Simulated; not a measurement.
# Zr3O: energy landscapes, part 2 of 3

This session takes Zr3O and sets out to break the symmetry and see whether a relaxation comes back.

DFT PBEsol, scalar-relativistic, plane waves, PAW. The steps go on from the part before.

### Step 5. Relaxing from there

The COD entry's cell or inner coordinates are ideal or old and differ from later refinements, so a difference from it is no clean test against experiment.

Changes to input.yaml since step 4:

```diff
@@ -30 +30,6 @@
   volumetric_format: npy
+relax:
+  adjacent_minimum: "off"
+  f_tol: 0.01
+  max_steps: 80
+  cell: { stress_tol: 0.1 }
```

Command:

```sh
dft run input.yaml --threads 2 --pin off --max-ram 5120MiB --backend cpu --events-out ev --progress --plain --runs-dir out
```

Log:

```text
Warning: RAYON_NUM_THREADS=2 ignored (pool sized by the plan → 2); use --threads N
Engine: dft, x86_64-unknown-linux-gnu
Pseudopotentials: kind: paw
Pseudopotential: Zr, paw, valence charge 12, recommended cutoff 420 eV (normal), Zr.paw
Pseudopotential: O, paw, valence charge 6, recommended cutoff 420 eV (normal), O.paw
Functional definition: PBEsol
  exchange = pbesol_x
  correlation = pbesol_c
Crystal: 8 atoms, lattice volume = 133.453 Å³
Basis set: ecut = 420 eV, 2605 PW (Γ), exchange–correlation on 80×72×72 points (8 copies of the dense FFT grid, shifted against one another)
Bands: 51, of which v1, the nominal top of the filled ones, is band 42 counted from 1 (41 counted from 0)
Symmetry: 1 space group operations
Space group: P1 (ITA 1), of the structure as read, at distance tolerance 5.1e-5 Å
k-points: 148 of 288 (time reversal used)
Non-local potential: Zr, projectors of the file, l = 0: 3, l = 1: 2, l = 2: 2, l = 3: 2
Non-local potential: O, projectors of the file, l = 0: 2, l = 1: 2, l = 2: 1
PAW form: soft (Blöchl's): semilocal exchange-correlation on the pseudo side does not see the compensation charge
PAW frozen core: Zr, regenerated for the run's functional, and the local potential with it (the file was generated under x = pbe(κ = 0.804, μ = 0.2195149727645171), c = pbe(β = 0.06672455060314922))
PAW frozen core: O, regenerated for the run's functional, and the local potential with it (the file was generated under x = pbe(κ = 0.804, μ = 0.2195149727645171), c = pbe(β = 0.06672455060314922))
PAW one-centre angular grid: Zr, 590 points (default); XC on 64 Gauss nodes
PAW one-centre angular grid: O, 110 points (default); XC on 64 Gauss nodes
Initial density: superposition of atomic densities (neutral atoms: chi_scale 0, normalization atom), corrected by the library's trained network
Initial wavefunctions: pseudopotential atomic-orbital guess
Functional: x = pbesol(κ = 0.804, μ = 0.12345679012345678), c = pbesol(β = 0.046)
SCF iter   1: F=—  HF=-25895.935491 eV  |F-HF|=—  |Δ(HF+E_count)|=         —  Δρ=1.21e-2  dr2=1.83e-1  ethr=1.77e-3  ⟨swp⟩=5.5  Hψ=29729  notcnv=0
preconditioner: auto → Kerker (q_TF=auto, 2.526 Å⁻¹)  [metal: Δε(μ)=0.004 eV  Ē_g=5.071 eV  σ=0.150 eV  W_gap=0.02  n_scr=28 (ndim 8)  ℏωp=18.2 eV  f_vac=0.000  D(μ)=6.86/eV (n_scr^D=70)]
SCF iter   2: F=—  HF=-25895.905230 eV  |F-HF|=—  |Δ(HF+E_count)|=   3.03e-2  Δρ=4.79e-3  dr2=3.07e-2  ethr=2.18e-4  ⟨swp⟩=2.0  Hψ=9913  notcnv=0
SCF iter   3: F=—  HF=-25895.900272 eV  |F-HF|=—  |Δ(HF+E_count)|=   4.96e-3  Δρ=2.49e-3  dr2=1.09e-2  ethr=3.65e-5  ⟨swp⟩=2.0  Hψ=7685  notcnv=0
SCF iter   4: F=—  HF=-25895.897737 eV  |F-HF|=—  |Δ(HF+E_count)|=   2.54e-3  Δρ=6.23e-4  dr2=5.41e-4  ethr=1.30e-5  ⟨swp⟩=2.0  Hψ=9189  notcnv=0
SCF iter   5: F=—  HF=-25895.897632 eV  |F-HF|=—  |Δ(HF+E_count)|=   1.04e-4  Δρ=3.05e-4  dr2=1.41e-4  ethr=6.44e-7  ⟨swp⟩=2.0  Hψ=9800  notcnv=0
SCF iter   6: F=—  HF=-25895.897605 eV  |F-HF|=—  |Δ(HF+E_count)|=   2.73e-5  Δρ=7.83e-5  dr2=8.57e-6  ethr=1.67e-7  ⟨swp⟩=2.0  Hψ=9712  notcnv=0
SCF iter   7: F=—  HF=-25895.897601 eV  |F-HF|=—  |Δ(HF+E_count)|=   4.35e-6  Δρ=2.22e-5  dr2=1.08e-6  ethr=1.02e-8  ⟨swp⟩=2.0  Hψ=9960  notcnv=0
SCF iter   8: F=—  HF=-25895.897601 eV  |F-HF|=—  |Δ(HF+E_count)|=   1.25e-7  Δρ=7.28e-6  dr2=1.56e-7  ethr=1.29e-9  ⟨swp⟩=2.0  Hψ=9658  notcnv=0
SCF iter   9: F=-25895.897601 eV  HF=-25895.897601 eV  |F-HF|=1.30e-8  |Δ(HF+E_count)|=   1.94e-8  Δρ=2.48e-6  dr2=1.80e-8  ethr=1.19e-10  ⟨swp⟩=13.6  Hψ=46192  notcnv=0
SCF 1 converged in 9 iterations: F = -25895.897601 eV  dr2 = 1.80e-8
relax step   1: F+E_penalty+E_count = -25895.89760055 eV  Δ(F+E_penalty+E_count) = +0.000e0 eV  max|allowed force component| = 6.214e0 eV/Å  Δτ_max = 0.0000 Å  P = +18.730 GPa  Ω = 133.453 Å³  (9 SCF iters, dr2 threshold 1.00e-7 eV, accepted)
Crystal: 8 atoms, lattice volume = 140.688 Å³
Basis set: ecut = 420 eV, 2753 PW (Γ), exchange–correlation on 80×72×72 points (8 copies of the dense FFT grid, shifted against one another)
Initial density: handed on by an earlier stage of this run
Initial wavefunctions: those handed on with the density
SCF iter   1: F=—  HF=-25899.677358 eV  |F-HF|=—  |Δ(HF+E_count)|=         —  Δρ=2.79e-2  dr2=2.93e0  ethr=3.10e-3  ⟨swp⟩=8.0  Hψ=32314  notcnv=0
preconditioner: auto → Kerker (q_TF=auto, 2.504 Å⁻¹)  [metal: Δε(μ)=0.003 eV  Ē_g=4.962 eV  σ=0.150 eV  W_gap=0.01  n_scr=30 (ndim 8)  ℏωp=17.7 eV  f_vac=0.000  D(μ)=6.25/eV (n_scr^D=60)]
SCF iter   2: F=—  HF=-25899.252281 eV  |F-HF|=—  |Δ(HF+E_count)|=   4.25e-1  Δρ=1.29e-2  dr2=6.15e-1  ethr=3.10e-3  ⟨swp⟩=2.0  Hψ=9659  notcnv=0  defer=274
SCF iter   3: F=—  HF=-25899.109870 eV  |F-HF|=—  |Δ(HF+E_count)|=   1.42e-1  Δρ=5.87e-3  dr2=1.38e-1  ethr=7.32e-4  ⟨swp⟩=2.5  Hψ=9423  notcnv=0  defer=274
SCF iter   4: F=—  HF=-25899.077138 eV  |F-HF|=—  |Δ(HF+E_count)|=   3.27e-2  Δρ=2.07e-3  dr2=5.93e-3  ethr=1.65e-4  ⟨swp⟩=2.0  Hψ=9875  notcnv=0  defer=274
SCF iter   5: F=—  HF=-25899.075786 eV  |F-HF|=—  |Δ(HF+E_count)|=   1.35e-3  Δρ=7.56e-4  dr2=1.26e-3  ethr=7.06e-6  ⟨swp⟩=2.0  Hψ=10441  notcnv=0  defer=273
SCF iter   6: F=—  HF=-25899.075543 eV  |F-HF|=—  |Δ(HF+E_count)|=   2.43e-4  Δρ=1.98e-4  dr2=1.03e-4  ethr=1.49e-6  ⟨swp⟩=2.0  Hψ=9587  notcnv=0  defer=273
SCF iter   7: F=—  HF=-25899.075547 eV  |F-HF|=—  |Δ(HF+E_count)|=   3.78e-6  Δρ=6.96e-5  dr2=1.59e-5  ethr=1.22e-7  ⟨swp⟩=2.0  Hψ=9501  notcnv=0  defer=273
SCF iter   8: F=—  HF=-25899.075544 eV  |F-HF|=—  |Δ(HF+E_count)|=   2.67e-6  Δρ=2.63e-5  dr2=8.33e-7  ethr=1.89e-8  ⟨swp⟩=2.0  Hψ=9821  notcnv=0  defer=273
SCF iter   9: F=-25899.075544 eV  HF=-25899.075544 eV  |F-HF|=2.42e-7  |Δ(HF+E_count)|=   1.12e-7  Δρ=1.45e-5  dr2=2.85e-7  ethr=9.52e-10  ⟨swp⟩=15.4  Hψ=51853  notcnv=0
SCF 2 converged in 9 iterations: F = -25899.075544 eV  dr2 = 2.85e-7
relax step   2: F+E_penalty+E_count = -25899.07554370 eV  Δ(F+E_penalty+E_count) = -3.178e0 eV  max|allowed force component| = 2.427e0 eV/Å  Δτ_max = 0.1944 Å  P = +1.888 GPa  Ω = 140.688 Å³  energy of the carried Pulay correction = -9.809e-3 eV  (9 SCF iters, dr2 threshold 8.00e-7 eV, accepted)
Crystal: 8 atoms, lattice volume = 138.638 Å³
Basis set: ecut = 420 eV, 2723 PW (Γ), exchange–correlation on 80×72×72 points (8 copies of the dense FFT grid, shifted against one another)
iter 1 solved again at ethr=2.59e-3 eV; its pass at ethr=3.10e-3 eV (dr2=2.17e0 eV) is discarded
SCF iter   1: F=—  HF=-25900.509870 eV  |F-HF|=—  |Δ(HF+E_count)|=         —  Δρ=2.26e-2  dr2=2.18e0  ethr=2.59e-3  ⟨swp⟩=1.0  Hψ=38649  notcnv=0
preconditioner: auto → Kerker (q_TF=auto, 2.510 Å⁻¹)  [metal: Δε(μ)=0.006 eV  Ē_g=5.017 eV  σ=0.150 eV  W_gap=0.02  n_scr=28 (ndim 8)  ℏωp=17.8 eV  f_vac=0.000  D(μ)=5.96/eV (n_scr^D=58)]
SCF iter   2: F=—  HF=-25900.195573 eV  |F-HF|=—  |Δ(HF+E_count)|=   3.14e-1  Δρ=1.11e-2  dr2=4.37e-1  ethr=2.59e-3  ⟨swp⟩=2.0  Hψ=9225  notcnv=0
SCF iter   3: F=—  HF=-25900.087444 eV  |F-HF|=—  |Δ(HF+E_count)|=   1.08e-1  Δρ=3.72e-3  dr2=5.80e-2  ethr=5.21e-4  ⟨swp⟩=2.2  Hψ=9645  notcnv=0  defer=1
SCF iter   4: F=—  HF=-25900.073879 eV  |F-HF|=—  |Δ(HF+E_count)|=   1.36e-2  Δρ=1.25e-3  dr2=1.67e-3  ethr=6.90e-5  ⟨swp⟩=2.0  Hψ=9973  notcnv=0  defer=1
SCF iter   5: F=—  HF=-25900.073569 eV  |F-HF|=—  |Δ(HF+E_count)|=   3.10e-4  Δρ=5.26e-4  dr2=3.06e-4  ethr=1.99e-6  ⟨swp⟩=2.0  Hψ=10147  notcnv=0  defer=3
SCF iter   6: F=—  HF=-25900.073482 eV  |F-HF|=—  |Δ(HF+E_count)|=   8.69e-5  Δρ=1.09e-4  dr2=1.73e-5  ethr=3.64e-7  ⟨swp⟩=2.0  Hψ=9301  notcnv=0  defer=21
SCF iter   7: F=—  HF=-25900.073480 eV  |F-HF|=—  |Δ(HF+E_count)|=   2.16e-6  Δρ=3.12e-5  dr2=2.57e-6  ethr=2.06e-8  ⟨swp⟩=2.0  Hψ=9069  notcnv=0  defer=22
SCF iter   8: F=-25900.073479 eV  HF=-25900.073479 eV  |F-HF|=7.75e-8  |Δ(HF+E_count)|=   3.89e-7  Δρ=7.70e-6  dr2=1.16e-7  ethr=9.52e-10  ⟨swp⟩=12.5  Hψ=54722  notcnv=0
SCF 3 converged in 8 iterations: F = -25900.073479 eV  dr2 = 1.16e-7
relax step   3: F+E_penalty+E_count = -25900.07347915 eV  Δ(F+E_penalty+E_count) = -9.979e-1 eV  max|allowed force component| = 7.974e-1 eV/Å  Δτ_max = 0.2000 Å  P = +1.226 GPa  Ω = 138.638 Å³  energy of the carried Pulay correction = -7.082e-3 eV  (8 SCF iters, dr2 threshold 8.00e-7 eV, accepted)
[... 12 lines left out ...]
relax step   4: F+E_penalty+E_count = -25900.18379517 eV  Δ(F+E_penalty+E_count) = -1.103e-1 eV  max|allowed force component| = 4.532e-2 eV/Å  Δτ_max = 0.0544 Å  P = +0.032 GPa  Ω = 139.109 Å³  energy of the carried Pulay correction = -7.713e-3 eV  (7 SCF iters, dr2 threshold 8.00e-7 eV, accepted)
[... 11 lines left out ...]
relax step   5: F+E_penalty+E_count = -25900.18496320 eV  Δ(F+E_penalty+E_count) = -1.168e-3 eV  max|allowed force component| = 2.183e-3 eV/Å  Δτ_max = 0.0119 Å  P = +0.016 GPa  Ω = 139.154 Å³  energy of the carried Pulay correction = -7.773e-3 eV  (6 SCF iters, dr2 threshold 1.98e-7 eV, accepted)
[... 11 lines left out ...]
relax step   6: F+E_penalty+E_count = -25900.19622159 eV  Δ(F+E_penalty+E_count) = -1.126e-2 eV  max|allowed force component| = 2.374e-3 eV/Å  Δτ_max = 0.0000 Å  P = +0.106 GPa  Ω = 139.154 Å³  stress off target by 2.47e-1 GPa  SCF on the basis re-selected at this cell (its energy is not comparable with the rows above)  (6 SCF iters)
[... 10 lines left out ...]
relax step   7: F+E_penalty+E_count = -25900.19625589 eV  Δ(F+E_penalty+E_count) = -3.429e-5 eV  max|allowed force component| = 5.570e-4 eV/Å  Δτ_max = 0.0022 Å  P = +0.006 GPa  Ω = 139.249 Å³  energy of the carried Pulay correction = -1.085e-4 eV  (5 SCF iters, dr2 threshold 1.52e-7 eV, accepted)
iter 1 solved again at ethr=2.71e-7 eV; its pass at ethr=3.10e-3 eV (dr2=2.27e-4 eV) is discarded
SCF iter   1: F=—  HF=-25900.196447 eV  |F-HF|=—  |Δ(HF+E_count)|=         —  Δρ=1.55e-5  dr2=7.96e-8  ethr=2.71e-7  ⟨swp⟩=3.1  Hψ=48575  notcnv=0
eigensolver tolerance schedule: the retry pair's looser diagonalisation over-reported the residual by 2857.29 of it (diagonalisation noise at 0.33 of the residual, at the tolerance the schedule requests for it); recorded, not acted on — ethr = c·dr2/N_el stays at c = 1.0e-1
SCF iter   2: F=—  HF=-25900.196397 eV  |F-HF|=—  |Δ(HF+E_count)|=   5.08e-5  Δρ=7.37e-6  dr2=1.23e-8  ethr=9.47e-11  ⟨swp⟩=2.5  Hψ=14924  notcnv=0
SCF iter   3: F=—  HF=-25900.196397 eV  |F-HF|=—  |Δ(HF+E_count)|=   2.14e-9  Δρ=3.59e-6  dr2=4.37e-9  ethr=1.47e-11  ⟨swp⟩=1.9  Hψ=7934  notcnv=0
SCF iter   4: F=-25900.196397 eV  HF=-25900.196397 eV  |F-HF|=1.53e-10  |Δ(HF+E_count)|=  8.66e-10  Δρ=4.61e-7  dr2=2.14e-10  ethr=1.00e-12  ⟨swp⟩=7.0  Hψ=40219  notcnv=0
SCF 8 converged in 4 iterations: F = -25900.196397 eV  dr2 = 2.14e-10
relax step   8: F+E_penalty+E_count = -25900.19639666 eV  Δ(F+E_penalty+E_count) = -1.408e-4 eV  max|allowed force component| = 5.197e-4 eV/Å  Δτ_max = 0.0000 Å  P = +0.007 GPa  Ω = 139.249 Å³  stress off target by 1.34e-2 GPa  SCF on the basis re-selected at this cell (its energy is not comparable with the rows above)  (4 SCF iters)
basis re-selected at this cell: Δ(F+E_penalty+E_count) = -1.408e-4 eV, ΔP = +0.001 GPa vs the last step (what re-selecting the basis moved, of the pressure what is left beyond the Pulay correction that the steps carried, after the strain that the cell walked since its last selection, with what the two solves' SCF thresholds leave and, on support functions, any second-order correction that the steps lacked; it is no measure of the basis error at this ecutwfc). This SCF's stress stands 1.34e-2 GPa from its target on what of the cell is left free (relax.cell.stress_tol is 1.00e-1 GPa) and its largest allowed force component is 5.20e-4 eV/Å (relax.f_tol is 1.00e-2 eV/Å): within both
SCF converged after 4 iterations
Free energy (F): -25900.196397 eV
Harris-Foulkes:  -25900.196397 eV  (|F-HF|=1.53e-10)
Internal energy: -25900.131935 eV  (E = F + TS)
E sigma→0 (E₀):  -25900.164166 eV
Entropy (-TS):   -0.064462 eV (-8.058 meV/atom)
Fermi energy:    15.099320 eV
--- Per-component energies (eV) ---
  E_band       = -467.322983
  E_kinetic    = 2358.439228
  E_local      = -4279.898601  (includes V_loc(G=0)·N_el)
  E_nonlocal   = 584.761387
  E_hartree    = 1382.672086
  E_xc         = -1113.107975
  E_vxc        = -1335.363353  (∫ρ·V_xc dr)
  E_paw        = -17705.120689  (= ΣΔE_a)
  E_vpaw       = -560.610400  (= ΣTr[D̂ρ^β])
  E_aug_tail   = 0.004997  (compensation charges beyond the density's cutoff)
  E_ewald      = -7128.947266
  E_core_change = 1.064898  (= ΣΔE_core)
  E_smearing   = -0.064462  (= −TS)
  E_closure    = 0.000000  (closes the sum)
  Σ components = -25900.196397   (vs F -25900.196397, Δ=0.00e0)
--- Forces (eV/Å), atoms counted from 1 ---
  atom   1  Zr     0.00029541     0.00011568     0.00031127
  atom   2  Zr     0.00023600     0.00027326    -0.00032774
  atom   3  Zr    -0.00024440     0.00047273     0.00020874
  atom   4  Zr    -0.00014731    -0.00049706     0.00010303
  atom   5  Zr    -0.00041000    -0.00021174    -0.00051956
  atom   6  Zr     0.00026287    -0.00047987    -0.00001532
  atom   7  O      0.00029297     0.00036844    -0.00008532
  atom   8  O     -0.00028551    -0.00004235     0.00032602
  max |Σ_I F_I| component: 1.11e-6 eV/Å
--- Stress (GPa, compression-positive) ---
        0.006010      -0.002472      -0.002115
       -0.002472       0.011779       0.001849
       -0.002115       0.001849       0.004669
  P = ⅓ Tr σ = 0.0075 GPa (0.075 kbar)
--- Band table (eV; the first three rows and the last of 148) ---
  k-point 0: bands = ["-33.6103", "-33.4422", "-33.4261", "-33.4260", "-33.4110", "-33.4110", "-12.8062", "-11.9722", "-11.9360", "-11.8113", "-11.8112", "-11.7967", "-11.7966", "-11.7400", "-11.5903", "-11.5900", "-11.5218", "-11.5216", "-11.4943", "-11.2664", "-11.2660", "-11.1407", "-11.1407", "-11.1361", "-5.5348", "-4.4731", "7.7383", "8.2269", "8.2273", "8.4073", "8.4074", "8.7843", "10.4460", "13.3666", "13.6076", "13.6610", "13.7404", "13.7407", "14.1290", "14.1293", "15.2863", "15.7881", "15.7905", "15.8528", "15.9685", "15.9704", "16.4439", "16.4454", "17.0394", "17.0415", "17.7661"]
  k-point 1: bands = ["-33.6040", "-33.4487", "-33.4264", "-33.4246", "-33.4125", "-33.4107", "-12.7677", "-11.9487", "-11.9390", "-11.9354", "-11.9071", "-11.7586", "-11.7516", "-11.7355", "-11.6478", "-11.5537", "-11.5089", "-11.4740", "-11.4299", "-11.2597", "-11.2589", "-11.1806", "-11.1479", "-11.1420", "-5.4849", "-4.5061", "7.7652", "7.9508", "8.0903", "8.4985", "8.6973", "8.7075", "10.6225", "13.3486", "13.6530", "13.6909", "13.7145", "13.9321", "14.0007", "14.3132", "15.2184", "15.5818", "15.6700", "15.6919", "15.7655", "16.0776", "16.4704", "16.6299", "17.1984", "17.2380", "17.7102"]
  k-point 2: bands = ["-33.5861", "-33.4672", "-33.4254", "-33.4222", "-33.4148", "-33.4116", "-12.6577", "-12.0378", "-12.0128", "-11.9837", "-11.8800", "-11.8121", "-11.8062", "-11.7776", "-11.5496", "-11.5476", "-11.4946", "-11.3697", "-11.3477", "-11.2994", "-11.2395", "-11.2391", "-11.1622", "-11.1508", "-5.3481", "-4.6027", "7.7144", "7.8064", "7.8440", "8.5314", "8.7291", "8.9057", "11.0877", "13.2855", "13.6589", "13.8528", "13.8627", "13.9135", "14.2123", "14.5491", "15.0496", "15.2991", "15.4451", "15.4955", "15.5402", "15.7683", "16.4841", "17.0659", "17.3034", "17.3918", "17.6978"]
  k-point 147: bands = ["-33.4742", "-33.4741", "-33.4608", "-33.4608", "-33.4297", "-33.4297", "-12.4791", "-12.4790", "-11.9638", "-11.9638", "-11.8450", "-11.8449", "-11.6093", "-11.6093", "-11.4825", "-11.4825", "-11.3793", "-11.3793", "-11.3644", "-11.3644", "-11.2922", "-11.2922", "-11.2702", "-11.2702", "-4.9755", "-4.9754", "7.9493", "7.9493", "8.2498", "8.2499", "8.5655", "8.5655", "12.7173", "12.7173", "13.0618", "13.0619", "14.0128", "14.0128", "14.1815", "14.1816", "14.6691", "14.6693", "15.2403", "15.2404", "16.2177", "16.2178", "16.6862", "16.6862", "17.0480", "17.0481", "18.0621"]
--- Relaxed structure (6 steps of the walk, 6 accepted, 2 SCFs on fresh bases) ---
  F+E_penalty+E_count = -25900.19639666 eV   max|allowed force component| = 5.197e-4 eV/Å   (the final SCF, on the basis selected at the relaxed cell)
  cell:  # Å, volume = 139.2488 Å³
    - [5.583374586602101, 0.00025511987649001863, 9.8027781706575e-5]
    - [-2.7914682214890774, 4.834747266988863, -0.00013340842058051638]
    - [4.403653651545436e-5, -3.840558043229081e-5, 5.158333526985277]
  atoms:
    - { symbol: Zr, position: [0.33965503369420447, -2.3512309529835134e-5, -3.177502622001669e-5] }
    - { symbol: Zr, position: [0.33963423639814105, 0.3396639922194459, 0.5000442641204003] }
    - { symbol: Zr, position: [7.318901403282477e-6, 0.339605992030894, -1.7004186393256656e-5] }
    - { symbol: Zr, position: [0.6603459087441543, 2.7989368601835407e-5, 0.49996536417609283] }
    - { symbol: Zr, position: [0.6603678458865703, 0.660334802500992, 4.961367189728346e-5] }
    - { symbol: Zr, position: [-4.9490770744179195e-6, 0.6603967122028183, 0.4999927828779909] }
    - { symbol: O, position: [0.3333019976730602, 0.6666426276939641, 0.2500019535597946] }
    - { symbol: O, position: [0.6666926076795407, 0.33335139629281346, 0.7499948008064374] }
```

It took 8.8 min on 2 threads of AMD EPYC 7R43 (Zen 3), shared host; peak memory 0.99 GiB.

Step by step:

| step | energy from step 1 (eV/cell) | largest force component (eV/Å) | pressure (GPa) | volume (Å³) |
| --- | --- | --- | --- | --- |
| 1 | 0.0000 | 6.2139 | 18.73 | 133.45 |
| 2 | -3.1779 | 2.4270 | 1.89 | 140.69 |
| 3 | -4.1759 | 0.7974 | 1.23 | 138.64 |
| 4 | -4.2862 | 0.0453 | 0.03 | 139.11 |
| 5 | -4.2874 | 0.0022 | 0.02 | 139.15 |
| 6 | -4.2986 | 0.0024 | 0.11 | 139.15 |
| 7 | -4.2987 | 0.0006 | 0.01 | 139.25 |
| 8 | -4.2988 | 0.0005 | 0.01 | 139.25 |

Step 1 is the start. Steps 6, 8 each repeat the geometry before them on a plane-wave basis chosen anew, so the energy can jump there without any move.

|  | before | after | change |
| --- | --- | --- | --- |
| a (Å) | 5.527 | 5.583 | +1.0 % |
| b (Å) | 5.385 | 5.583 | +3.7 % |
| c (Å) | 5.184 | 5.158 | -0.5 % |
| α (°) | 92.77 | 90.00 | -3.0 % |
| β (°) | 87.93 | 90.00 | +2.4 % |
| γ (°) | 119.99 | 120.00 | 0.0 % |
| volume (Å³/atom) | 16.68 | 17.41 | +4.3 % |
| shortest distance (Å) | 1.859 | 2.250 | +21.0 % |
| space group (0.01 Å) | P1 | P6_322 | changed |

Density in a lattice plane of the grid's cell (edges 5.58 and 5.16 Å, at 0.333 of the third edge), which holds Zr and O.

Ten even steps from ' ' (0.14 e/Å³) to '@' (6.71 e/Å³):
```
++++==::                                ..::==++
==--::..                      ......      ..::==
....                        ::==++==::..      ..
                          ..==%%@@%%==..        
                          ..==%%@@%%==..        
              ......      ..::==++==::          
          ..::--====::..      ......            
          ::==++++++==::                        
        ..--++++==++++--..                      
          ::==++++++==::                        
          ..::--====::..                        
              ......                            
                                                
                                                
....                                          ..
==--::..                                  ..::==
++++==::                                  ::==++
==++++--..                              ..--++++
```
Columns run along the first of these edges and rows up along the second, over one cell in 24 and 18 even steps from the bottom left corner. Atoms in the plane (fractional): Zr at (0.34, 0.50), Zr at (0.00, 1.00), O at (0.67, 0.75).

ELF in the same plane.

Ten even steps from ' ' (0.04) to '@' (0.80):
```
++##@@%%==::==##%%##==::....--==++==::..==%%@@##
@@@@%%++::::++%%%%**==::::==##@@@@@@##--..++@@@@
##**==::..--++##**++--::==%%@@@@@@@@@@##::..==**
::::::::::--====--::..::**@@@@##++##@@@@++....::
--====--::::::::::::....++@@@@##++##@@@@**::..::
**##++--..::==**##**==..::##@@@@@@@@@@%%==::--++
%%%%++::::++%%@@@@@@@@++..::##@@@@@@##==::::==**
%%##==::==%%@@##++##@@%%==..::==++==--....::==##
%%##==::++@@@@==  --%%@@**..  ............--++##
%%##==::==%%@@##++##@@@@++....::::::::::::==**##
%%##==....++@@@@@@@@@@**::..::--====----==++##%%
**++--..  ..==**##**==::..::==++****++++++****##
----::....  ..::::::::::--==**######****++======
::::..  ....::----======++****######**==--::::::
##**==..  ..--++**##****++++++****++==::..::==**
@@@@%%++....==##%%%%##++==----====--::..::**@@@@
++##@@%%==::==##%%##**==::::::::::::....++%%@@**
  ==%%@@++::==##%%##++--............  ..**@@%%--
```
Columns run along the first of these edges and rows up along the second, over one cell in 24 and 18 even steps from the bottom left corner. Atoms in the plane (fractional): Zr at (0.34, 0.50), Zr at (0.00, 1.00), O at (0.67, 0.75).

Both are smooth fields of the valence electrons: close to the nuclei they are not physical.

Outside the cores ELF peaks at 0.82 in the shell around O, 0.6 Å from O; 0.71 between the atoms, 1.8 Å from Zr.

### Step 6. The disturbance

Cell sheared at random, sigma 0.1, atoms nudged by 0.01 Å. Displacements in the unstrained cell, with the mean shift removed:

```csv
atom,ux (Å),uy (Å),uz (Å)
Zr1,-0.008,0.002,-0.009
Zr2,0.017,-0.014,-0.003
Zr3,-0.016,-0.009,0.004
Zr4,-0.001,0.001,-0.004
Zr5,0.003,0.010,-0.010
Zr6,-0.001,0.016,0.020
O7,-0.004,-0.004,0.012
O8,0.010,-0.002,-0.011
```

Strain (xx, yy, zz, yz, xz, xy; engineering shear): (0.0249, 0.0189, -0.0437, -0.2526, -0.3394, 0.0787).

(Part 2 of 3 ends here.)
